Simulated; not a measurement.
Debugging a convergence test of the k-point mesh of In₃As, space group Pm-3m (unnamed code through its Python package).

The script, `kconv_in3as.py`:
```python
# -*- coding: utf-8 -*-
"""k-point test for In3As."""

import warnings

import dft as az
import pandas as pd


def main():
    warnings.simplefilter("ignore", az.DeckWarning)

    cell = (
        az.Lattice.cubic(4.671681)
        .space_group(221)
        .atom("In", (0.0, 0.5, 0.5))
        .atom("As", (0.0, 0.0, 0.0))
    )

    calculation = (
        cell.calculation()
        .occupations("fixed")  # no smearing
        .pseudopotentials("paw")
        .functional("lda")
        .basis(450)  # plane waves up to this kinetic energy
        .band_table()
    )

    rows = []
    for value in [(2, 2, 2), (4, 4, 4), (6, 6, 6)]:
        report = calculation.kpoints(*value).run(threads=1, backend="cpu").report
        rows.append((value, report["free_energy_ev"] / len(report["lattice"]["sites"]), report["n_iterations"], report["gap_by_band_count_ev"], report["n_kpoints"]))

    table = pd.DataFrame(rows, columns=["mesh", "F/atom (eV)", "iterations", "gap by band count (eV)", "k-points"])
    print(table.round(5).to_string(index=False))

    # the last row is the reference
    for row in rows[:-1]:
        shift = 1000 * (row[1] - rows[-1][1])
        print(f"{row[0]}: {shift:+.2f} meV/atom" + ("  (within 5 meV)" if abs(shift) < 5 else ""))


if __name__ == "__main__":
    main()
```

```console
$ python kconv_in3as.py
RunWarning: iter 1: σ=0 fill of 27 bands saw a band overlap (occupied 9.9153 eV > unoccupied 6.1226 eV) — on an unconverged iterate often a transient of an unconverged empty band; one that stands at [...]
RunWarning: a fill by count may have filled part of one level: at k-index 2 the highest filled band, 10.024833 eV, and the lowest empty band, 10.024833 eV, stand 5.151e-14 eV apart, within the [...]
RunWarning: the bands overlap at the fill by count (27 filled at each k-point of a channel): the highest filled level, 10.024833 eV at k-index 2, stands 4.1907 eV over the lowest empty one, 5.834098 [...]
     mesh  F/atom (eV)  iterations  gap by band count (eV)  k-points
(2, 2, 2)  -5285.53319           7                -4.19073         4
(4, 4, 4)  -5286.03278           7                -3.96265        10
(6, 6, 6)  -5286.08222           7                -3.90980        20
(2, 2, 2): +549.03 meV/atom
(4, 4, 4): +49.44 meV/atom
```
(Warnings from the package without file and line, shortened, repeats left out.)

The script ran to its end, but the result can't be trusted. Why?

The fault: fixed occupations, though the bands overlap at this level of theory. Mended:

```diff
--- before
+++ after
@@ -21,3 +21,3 @@
         cell.calculation()
-        .occupations("fixed")  # no smearing
+        .occupations("fermi_dirac", width=0.05)  # smearing steadies the SCF of a metal
         .pseudopotentials("paw")
@@ -25,3 +25,2 @@
         .basis(450)  # plane waves up to this kinetic energy
-        .band_table()
     )
@@ -31,5 +30,5 @@
         report = calculation.kpoints(*value).run(threads=1, backend="cpu").report
-        rows.append((value, report["free_energy_ev"] / len(report["lattice"]["sites"]), report["n_iterations"], report["gap_by_band_count_ev"], report["n_kpoints"]))
+        rows.append((value, report["free_energy_ev"] / len(report["lattice"]["sites"]), report["n_iterations"], report["n_kpoints"]))
 
-    table = pd.DataFrame(rows, columns=["mesh", "F/atom (eV)", "iterations", "gap by band count (eV)", "k-points"])
+    table = pd.DataFrame(rows, columns=["mesh", "F/atom (eV)", "iterations", "k-points"])
     print(table.round(5).to_string(index=False))
```

The mended script runs so:

```console
$ python kconv_in3as.py
     mesh  F/atom (eV)  iterations  k-points
(2, 2, 2)  -5285.85689           8         4
(4, 4, 4)  -5286.16500           8        10
(6, 6, 6)  -5286.17918           8        20
(2, 2, 2): +322.29 meV/atom
(4, 4, 4): +14.18 meV/atom
```

What to keep in mind:
- The structure comes from a database of computed cells and needn't be a stable or known phase.
- Shifts are counted from the finest mesh, which is itself no proven limit.
- Hardware and time: 2.5 s on 1 thread of AMD EPYC 9R45 96-Core Processor (Zen 5), on a shared host, peak memory 0.51 GiB.
